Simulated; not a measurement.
**LuAs: elastic constants**

Aim: for LuAs, get the elastic tensor.

Program: an electronic-structure code. Level of theory: DFT PBE, scalar-relativistic, plane waves, PAW. These are calculated values, not measurements.

1 further run of the same task is left out (set aside as unsound or not needed).

**What was measured.**

From “Extremely large magnetoresistance and compensated Fermi surfaces in the antiferromagnetic semimetal YbAs”, 2019, arxiv:1906.11383, for a bulk crystal of LuAs: debye temperature 302 K.

How close the calculation comes is told below.

## 1. The starting structure

The structure is cubic, space group Fm-3m (No. 225). The conventional cell has a = 5.697 Å, b = 5.697 Å, c = 5.697 Å, α = 90.00°, β = 90.00°, γ = 90.00°. Around Lu (site symmetry m-3m) lie 6 As at 2.85 Å. Around As (site symmetry m-3m) lie 6 Lu at 2.85 Å.

Coordinates:

```xyz
2
Lattice="0.0000 2.8483 2.8483 2.8483 0.0000 2.8483 2.8483 2.8483 0.0000" Properties=species:S:1:pos:R:3 pbc="T T T"
Lu    2.8483    2.8483    2.8483
As    0.0000    0.0000    0.0000
```

It goes back to an entry of the Materials Project, which need not be the stable form.

This cell was relaxed beforehand with the same method: volume 23.11 Å³/atom, gap on the mesh none (metal).

## 2. Elastic constants, atoms relaxed

The input, input.yaml:

```yaml
crystal:
  lattice:
    - [0.0, 2.8482660885, 2.8482660885]
    - [2.8482660885, 0.0, 2.8482660885]
    - [2.8482660885, 2.8482660885, 0.0]
  atoms:
    - { symbol: Lu, position: [0.5, 0.5, 0.5] }
    - { symbol: As, position: [0.0, 0.0, 0.0] }
basis:
  ecutwfc: 420
kpoints:
  mp_grid: { grid: [6, 6, 6] }
hamiltonian:
  xc: pbe
scf:
  occupations: { method: fermi_dirac, width: 0.15 }
output:
  forces: true
  stress: true
  eigenvalues: true
elastic:
  mode: relaxed_ion
  amplitude: 0.005
```

Started as:

```
dft run input.yaml --threads 1 --pin off --max-ram 2560MiB --backend cpu --events-out ev --progress --plain --runs-dir out
```

The program printed (excerpt; [...] marks lines left out):

```text
Warning: RAYON_NUM_THREADS=1 ignored (pool sized by the plan → 1); use --threads N
band count auto-derived: 26 (N_el = 40.0; filled up to band 20; 24 by the electrons, moments and atoms)
[...]
Pseudopotentials: kind: paw
Pseudopotential: Lu, paw, valence charge 25, recommended cutoff 420 eV (normal), Lu.paw
Pseudopotential: As, paw, valence charge 15, recommended cutoff 420 eV (normal), As.paw
Functional definition: PBE
[...]
Crystal: 2 atoms, lattice volume = 46.214 Å³
Basis set: ecut = 420 eV, 893 PW (Γ), exchange–correlation on 60×60×60 points (8 copies of the dense FFT grid, shifted against one another)
Bands: 26, of which v1, the nominal top of the filled ones, is band 20 counted from 1 (19 counted from 0)
Symmetry: 48 space group operations
Space group: Fm-3m (ITA 225), of the structure as read, at distance tolerance 3.6e-5 Å
k-points: 16 of 216
[...]
SCF iter   1: F=—  HF=-19591.438082 eV  |F-HF|=—  |Δ(HF+E_count)|=         —  Δρ=7.50e-4  dr2=3.54e-4  ethr=1.77e-3  ⟨swp⟩=5.4  Hψ=1964  notcnv=0
[...]
SCF iter   6: F=-19591.436130 eV  HF=-19591.436130 eV  |F-HF|=1.09e-11  |Δ(HF+E_count)|=  3.64e-12  Δρ=9.19e-9  dr2=6.12e-14  ethr=1.00e-12  ⟨swp⟩=5.7  Hψ=5343  notcnv=0
[...]
SCF converged after 13 iterations
Free energy (F): -19591.436279 eV
[...]
E sigma→0 (E₀):  -19591.425815 eV
Entropy (-TS):   -0.020929 eV (-10.465 meV/atom)
Fermi energy:    13.237134 eV
[...]
--- Forces (eV/Å), atoms counted from 1 ---
[...]
  moduli (Voigt/Reuss/Hill, GPa): K = 78.94/78.94/78.94   G = 58.48/52.87/55.67   E = 135.22   ν = 0.214
  mechanically stable: yes (min eigenvalue of sym C = 42.72 GPa)
  strain η (Voigt 11):  stress-route row diagonal C_11 = 188.41 GPa, energy-path curvature d²(F+E_count+ΔE)/dδ²/Ω₀ = 188.47 GPa
    cells at ±δ against ±2δ: C11 188.51 and 188.81 GPa, apart by 0.16 % of the column's largest entry
         δ    σ_11 (GPa)             F (eV)   n_scf  n_hpsi   n_pw
    -1.000e-2      -2.0013      -19591.4334589      13   24623    922   relax 0 steps, max|allowed force component| 2.86e-29 eV/Å
    -5.000e-3      -0.9699      -19591.4356013       6   17915    930   relax 0 steps, max|allowed force component| 1.77e-28 eV/Å
     5.000e-3       0.9152      -19591.4356098       6   18607    934   relax 0 steps, max|allowed force component| 1.52e-28 eV/Å
     1.000e-2       1.7750      -19591.4336624      11   23969    934   relax 0 steps, max|allowed force component| 2.00e-28 eV/Å
  strain η (Voigt 23):  stress-route row diagonal C_44 = 42.72 GPa, energy-path curvature d²(F+E_count+ΔE)/dδ²/Ω₀ = 42.76 GPa
    cells at ±δ against ±2δ: C44 42.72 and 42.72 GPa, apart by 0.00 % of the column's largest entry
         δ    σ_23 (GPa)             F (eV)   n_scf  n_hpsi   n_pw
    -1.000e-2      -0.4272      -19591.4356712      11   33600    930   relax 0 steps, max|allowed force component| 1.52e-28 eV/Å
    -5.000e-3      -0.2136      -19591.4361298       6   29388    934   relax 0 steps, max|allowed force component| 2.46e-28 eV/Å
     5.000e-3       0.2136      -19591.4361298       6   28881    934   relax 0 steps, max|allowed force component| 2.64e-28 eV/Å
     1.000e-2       0.4272      -19591.4356712      10   34318    930   relax 0 steps, max|allowed force component| 1.91e-28 eV/Å
```

Run time: 28 s. Hardware: 1 thread of Intel Xeon Platinum 8259CL at 2.50GHz (Skylake/Cascade Lake), shared host; peak memory 0.45 GiB.

What follows for a polycrystal (Hill averages; density 8.979 g/cm³):

| quantity | value |
| --- | --- |
| bulk modulus B | 78.9 GPa |
| shear modulus G | 55.7 GPa |
| B/G | 1.42 |
| universal anisotropy index | 0.53 |
| sound speeds v_l, v_t | 4130, 2490 m/s |
| Debye temperature Θ | 288 K |

Young's modulus by Cartesian direction:

```csv
direction,E (GPa)
"(1, 0, 0)",183
"(0, 1, 0)",183
"(0, 0, 1)",183
"(1, 1, 0)",121
"(1, 0, 1)",121
"(0, 1, 1)",121
"(1, 1, 1)",109
```

## 3. Outcome

```
                    quantity            value
 C11, C12, C44 (relaxed-ion)  188, 24, 43 GPa
B, G, E (Hill) (relaxed-ion)  79, 56, 135 GPa
 Poisson ratio (relaxed-ion)             0.21
           Debye temperature            288 K
```

It is stable against strain: the least eigenvalue of C is 43 GPa. By Pugh's rule of thumb B/G = 1.42 (under 1.75) points to a brittle solid; Young's modulus ranges from about 109 to 183 GPa with direction. A measured Debye temperature of LuAs is 302 K (“Extremely large magnetoresistance and compensated Fermi surfaces in the antiferromagnetic semimetal YbAs”, 2019, arxiv:1906.11383); the calculated 288 K misses it by -4.7 %. The runs treat Lu without spin-orbit coupling. For a metal these values are sensitive to the k mesh.
